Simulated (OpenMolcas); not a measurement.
# Rh⁴⁺ among point charges: CASSCF and CASPT2 levels and susceptibility

Aim: the splitting of the states of Rh⁴⁺ in the field of 4 point charges, its lowest levels with spin-orbit coupling and its magnetic susceptibility.

The numbers are computed with OpenMolcas 26.06 (state-averaged CASSCF and CASPT2, spin-orbit coupling by RASSI with atomic mean-field integrals), except any that are marked as measured or tabulated.

## (1) Starting point

| Item | Value |
| --- | --- |
| Species | Rh⁴⁺ (rhodium, Z = 45, 41 electrons) |
| Basis | ANO-RCC-VTZP [7s6p4d2f1g], 68 functions |
| Scalar Hamiltonian | DKH2, point nucleus |
| Inactive shells | 1s 2s 2p 3s 3p 3d 4s 4p |
| Active space | 5 electrons in 5 orbitals (4d) |
| Some configurations of this space | 4d⁵ |
| Orbitals | optimised for each spin and parity, averaged over all roots |

Outer shells as boxes (Hund's rule):

4d5
```
4d [↑ ][↑ ][↑ ][↑ ][↑ ]
```

The ion sits among 4 point charges of -1.5 e arranged as a tetrahedron (Td), 2.04 Å from the ion.

The work runs as a chain of OpenMolcas steps in one folder; each step below is one input file. Labels, J, g values, rates, χT and fits are worked out afterwards by a script from the matrices that RASSI stores.

## (2) One- and two-electron integrals

a.inp

```
&GATEWAY
Coord
1

Rh 0.0 0.0 0.0
Basis=ANO-RCC-VTZP
Group=NoSym
NoMove
AngMom=0.0 0.0 0.0
AMFI
XField
4 Angstrom 0
1.177795 1.177795 1.177795 -1.500000
1.177795 -1.177795 -1.177795 -1.500000
-1.177795 1.177795 -1.177795 -1.500000
-1.177795 -1.177795 1.177795 -1.500000
&SEWARD
```

Started as:

```bash
OMP_NUM_THREADS=1 MOLCAS_MEM=1689 MOLCAS_PROJECT=a pymolcas a.inp > a.log
```

Standard output:

```text
Basis set label: RH.ANO-RCC...7S6P4D2F1G.

      Electronic valence basis set:
      ------------------
      Associated Effective Charge  45.000000 au
      Associated Actual Charge     45.000000 au
      Nuclear Model: Point charge

      Shell  nPrim  nBasis  Cartesian Spherical Contaminant
         s      21       7        X
         p      18       6        X
         d      13       4                 X
         f       6       2                 X
         g       4       1                 X
                  Relativistic Douglas-Kroll-Hess integrals:
                    - DKH order of Hamiltonian: 2
                    - DKH order of Properties : 0
                  Atomic mean-field integrals
```

## (3) CASSCF: sextets, 1 root

a.inp

```
&RASSCF
FileOrb=start.orb
Symmetry=1
Spin=6
nActEl=5 0 0
Inactive=18
Ras2=5
CIRoot=1 1 1
SDav=1
CIMx=300
Iter=120 100
PrWF=0.3
OrbListing=Nothing
MaxOrb=0
>>> COPY $Project.JobIph JOB001
```

Started as:

```bash
OMP_NUM_THREADS=1 MOLCAS_MEM=1689 MOLCAS_PROJECT=a pymolcas a.inp > a.log
```

start.orb holds the contracted functions of the basis, ordered by shell, or the orbitals of the step before.

Standard output:

```text
Wave function specifications:
      -----------------------------

      Number of closed shell electrons          36
      Number of electrons in active shells       5
      Max number of holes in RAS1 space          0
      Max nr of electrons in RAS3 space          0
      Number of inactive orbitals               18
      Number of active orbitals                  5
      Number of secondary orbitals              45
      Spin quantum number                      2.5
      State symmetry                             1
Orbital specifications:
      -----------------------

      Symmetry species                           1
                                                 a
      Frozen orbitals                            0
      Inactive orbitals                         18
      Active orbitals                            5
      RAS1 orbitals                              0
      RAS2 orbitals                              5
      RAS3 orbitals                              0
      Secondary orbitals                        45
      Deleted orbitals                           0
      Number of basis functions                 68
      Number of CSFs                             1
      Number of root(s) required                 1
      Iter CI   SX   CI       RASSCF       Energy    max ROT     max BLB   max BLB  Level Ln srch  Step   QN
          iter iter root      energy       change     param      element    value   shift minimum  type update
 Nr of preliminary CI iterations:   1
      Total energies have been shifted. Add                -4000.00 au
        1   1   10    1  -782.66322803    0.00E+00   2.14E-01*  22  39 1  4.46E-01*  0.00   0.00    SX    NO
        2   1   11    1  -783.18674220   -5.24E-01* -3.20E-02   15  26 1 -1.72E-01*  0.00   0.00    SX    NO
        3   1    9    1  -783.21208990   -2.53E-02*  9.65E-03   11  42 1  3.95E-02*  0.00   0.00    SX    NO
        4   1    9    1  -783.21405270   -1.96E-03*  4.72E-03   15  26 1 -1.85E-02*  0.00   0.00    SX    NO
        5   1    9    1  -783.21436637   -3.14E-04*  1.57E-03   18  32 1 -7.13E-03*  0.00   0.70    QN   YES
        6   1    7    1  -783.21443457   -6.82E-05* -1.96E-05   14  45 1  9.48E-05   0.00   1.01    QN   YES
        7   1    5    1  -783.21443459   -1.39E-08*  3.62E-06   15  26 1 -1.39E-05   0.00   1.04    QN   YES
        8   1    4    1  -783.21443459   -2.52E-10   6.55E-07   15  26 1 -1.34E-06   0.00   1.03    QN   YES
      Convergence after  8 iterations
        9   1    4    1  -783.21443459   -6.37E-12   6.55E-07   18  19 1  2.64E-07   0.00   1.03    QN   YES
      Natural orbitals and occupation numbers for root  1
      sym 1:   1.000000   1.000000   1.000000   1.000000   1.000000
::    RASSCF root number  1 Total energy:  -4783.21443459
```

## (4) Reference wave functions, quartets, 24 roots

a.inp

```
&RASSCF
FileOrb=start.orb
Symmetry=1
Spin=4
nActEl=5 0 0
Inactive=18
Ras2=5
CIRoot=24 24 1
SDav=24
CIMx=300
Iter=120 100
PrWF=0.3
OrbListing=Nothing
MaxOrb=0
>>> COPY $Project.JobIph JOB002
```

Started as:

```bash
OMP_NUM_THREADS=1 MOLCAS_MEM=1689 MOLCAS_PROJECT=a pymolcas a.inp > a.log
```

Standard output (excerpt; [...] marks lines left out):

```text
[...]
      Number of active orbitals                  5
[...]
      Spin quantum number                      1.5
[...]
      Active orbitals                            5
[...]
      Number of CSFs                            24
      Number of root(s) required                24
[...]
      Convergence after  7 iterations
[...]
      Natural orbitals and occupation numbers for root  1
      sym 1:   0.994673   0.621314   1.123768   0.876373   1.383872
      Natural orbitals and occupation numbers for root  2
      sym 1:   0.910174   0.987739   1.413420   0.594933   1.093735
      Natural orbitals and occupation numbers for root  3
      sym 1:   0.550969   0.991323   1.452081   0.951398   1.054229
::    RASSCF root number  1 Total energy:  -4783.07778666
::    RASSCF root number  2 Total energy:  -4783.07778666
::    RASSCF root number  3 Total energy:  -4783.07778666
[...]
::    RASSCF root number 21 Total energy:  -4782.98353958
::    RASSCF root number 22 Total energy:  -4782.98299093
::    RASSCF root number 23 Total energy:  -4782.98299093
::    RASSCF root number 24 Total energy:  -4782.98299093
```

## (5) Reference wave functions, doublets, 75 roots

a.inp

```
&RASSCF
FileOrb=start.orb
Symmetry=1
Spin=2
nActEl=5 0 0
Inactive=18
Ras2=5
CIRoot=75 75 1
SDav=75
CIMx=300
Iter=120 100
PrWF=0.3
OrbListing=Nothing
MaxOrb=0
>>> COPY $Project.JobIph JOB003
```

Standard output (excerpt; [...] marks lines left out):

```text
[...]
      Number of active orbitals                  5
[...]
      Spin quantum number                      0.5
[...]
      Active orbitals                            5
[...]
      Number of CSFs                            75
      Number of root(s) required                75
[...]
      Convergence after  7 iterations
[...]
      Natural orbitals and occupation numbers for root  1
      sym 1:   0.695494   0.699922   1.360154   0.947018   1.297412
      Natural orbitals and occupation numbers for root  2
      sym 1:   0.699667   0.695640   1.297433   0.947099   1.360161
      Natural orbitals and occupation numbers for root  3
      sym 1:   0.693826   0.689430   1.358861   0.954942   1.302942
::    RASSCF root number  1 Total energy:  -4783.01792323
::    RASSCF root number  2 Total energy:  -4783.01792323
::    RASSCF root number  3 Total energy:  -4783.01792323
[...]
::    RASSCF root number 27 Total energy:  -4782.97038961
::    RASSCF root number 28 Total energy:  -4782.97038961
::    RASSCF root number 29 Total energy:  -4782.96987300
::    RASSCF root number 30 Total energy:  -4782.96987300
```

## (6) RASSI: spin-orbit coupling between the states

a.inp

```
&RASSI
NrOfJobIphs=3 1 24 75
1
1 2 3 4 5 6 7 8 9 10 11 12 13 14 15 16 17 18 19 20 21 22 23 24
1 2 3 4 5 6 7 8 9 10 11 12 13 14 15 16 17 18 19 20 21 22 23 24 25 26 27
28 29 30 31 32 33 34 35 36 37 38 39 40 41 42 43 44 45 46 47 48 49 50 51
52 53 54 55 56 57 58 59 60 61 62 63 64 65 66 67 68 69 70 71 72 73 74 75
IphNames
JOB001
JOB002
JOB003
EJob
SpinOrbit
DIPRint=1.0
SOCoupling=1000.0
Subsets=2
Property=9
'ANGMOM' 1 'ANGMOM' 2 'ANGMOM' 3 'MLTPL  1' 1 'MLTPL  1' 2 'MLTPL  1' 3
'AMFI' 1 'AMFI' 2 'AMFI' 3
SOProperty=3
'ANGMOM' 1 'ANGMOM' 2 'ANGMOM' 3
```

Started as:

```bash
OMP_NUM_THREADS=1 MOLCAS_MEM=1689 MOLCAS_PROJECT=a pymolcas a.inp > a.log
```

Standard output (excerpt; [...] marks lines left out):

```text
SPIN-FREE ENERGIES:
  (Shifted by EMIN (a.u.) =      -4783.2144345876)
 SF State       Relative EMIN(au)   Rel lowest level(eV)    D:o, cm**(-1)      L_eff
     1             0.0000000000        0.0000000000              0.0000         0.0
     2             0.1366479299        3.7183796012          29990.7540         3.8
     3             0.1366479299        3.7183796012          29990.7540         3.8
     4             0.1366479299        3.7183796012          29990.7540         3.8
     5             0.1386614363        3.7731699007          30432.6676         4.0
     6             0.1387238171        3.7748673698          30446.3586         4.0
     7             0.1387238171        3.7748673698          30446.3586         4.0
     8             0.1387238171        3.7748673698          30446.3586         4.0
     9             0.1388423293        3.7780922486          30472.3690         4.0
    10             0.1388423293        3.7780922486          30472.3690         4.0
[...]
Eigenvalues of complex Hamiltonian:
   -----------------------------------
  (Shifted by EMIN (a.u.) =      -4783.2144345876)
 SO State       Relative EMIN(au)   Rel lowest level(eV)    D:o, cm**(-1)     J-value
     1            -0.0014974302        0.0000000000              0.0000         1.9
     2            -0.0014974302        0.0000000000              0.0000         2.4
     3            -0.0014974302        0.0000000000              0.0000         1.6
     4            -0.0014974302        0.0000000000              0.0000         1.9
     5            -0.0014973437        0.0000023533              0.0190         2.0
     6            -0.0014973437        0.0000023533              0.0190         2.0
     7             0.1336705303        3.6781075810          29665.9383         2.8
     8             0.1336705303        3.6781075810          29665.9383         2.2
     9             0.1336705303        3.6781075810          29665.9383         2.0
    10             0.1336705303        3.6781075810          29665.9383         2.8
    11             0.1348607012        3.7104937818          29927.1506         3.0
[...]
```

Time for these steps: 42 s (1 thread of Arm Neoverse V1, shared host).

States without spin-orbit coupling:

| state | degeneracy | E (cm-1) | free-ion L (%) |
| --- | --- | --- | --- |
| 6A1 | 1 | 0 | S (100) |
| 4T1 | 3 | 29991 | G (93) |
| 4A1 | 1 | 30433 | G (100) |
| 4T2 | 3 | 30446 | G (100) |
| 4E | 2 | 30472 | G (100) |
| 4T1 | 3 | 36049 | P (93) |
| 4T2 | 3 | 37368 | D (99) |
| 4E | 2 | 37440 | D (100) |
| 2T2 | 3 | 43129 | I (94) |
| 2A2 | 1 | 43382 | I (96) |
| 2T1 | 3 | 43395 | I (97) |
| 2T2 | 3 | 43566 | I (98) |
| 2E | 2 | 43658 | I (99) |
| 2A1 | 1 | 43674 | I (100) |
| 2T2 | 3 | 48544 | D (67) |
| 2E | 2 | 49512 | D (94) |
| 4A2 | 1 | 50535 | F (100) |
| 4T1 | 3 | 50676 | F (100) |
| 2T1 | 3 | 50687 | F (94) |
| 4T2 | 3 | 50796 | F (99) |
| 2A2 | 1 | 51071 | F (96) |
| 2T2 | 3 | 51442 | F (61) |
| 2T1 | 3 | 53562 | H (85) |
| 2E | 2 | 53675 | H (65) |

With spin-orbit coupling:

```tsv
E (cm-1)	Degeneracy	Label	2S+1	g
0.0	6		6	
29666	4	Γ8	4	
29927	2	Γ6	4	1.75 1.75 1.75
29937	2	Γ7	4	2.26 2.26 2.26
29993	4	Γ8	4	
30247	2	Γ7	4	1.63 1.63 1.63
30328	4	Γ8	4	
30367	2	Γ6	4	0.98 0.98 0.98
30415	4	Γ8	4	
30477	4	Γ8	4	
30502	2	Γ7	4	1.21 1.21 1.21
30527	2	Γ6	4	3.45 3.45 3.45
30642	4	Γ8	4	
34154	2	Γ7	4	2.44 2.44 2.44
34251	4	Γ8	4	
34755	4	Γ8	4	
35588	2	Γ6	4	2.11 2.11 2.11
36966	2	Γ7	4	4.28 4.28 4.28
37304	4	Γ8	4	
37490	2	Γ6	4	3.24 3.24 3.24
38312	2	Γ6	4	0.50 0.50 0.50
38811	4	Γ8	4	
38867	2	Γ7	4	2.46 2.46 2.46
39020	4	Γ8	4
```

The table of states holds 24 of 43 computed; the rest, higher up, is left out. Principal g values are given for doublets only; a zero marks a field direction without first-order Zeeman splitting.

Powder χT (cm³ K/mol): 4.37 at 2 K, 4.37 at 5 K, 4.37 at 10 K, 4.37 at 20 K, 4.37 at 50 K, 4.37 at 100 K, 4.37 at 150 K, 4.37 at 200 K, 4.37 at 250 K, 4.37 at 300 K.

A ligand-field fit to the states below 45000 cm-1 gives 10Dq = -1760 cm-1, B = 1003 cm-1 and C = 4081 cm-1 (C/B = 4.07), with a deviation of 23 cm-1.

(Continued in part 2 of 2.)
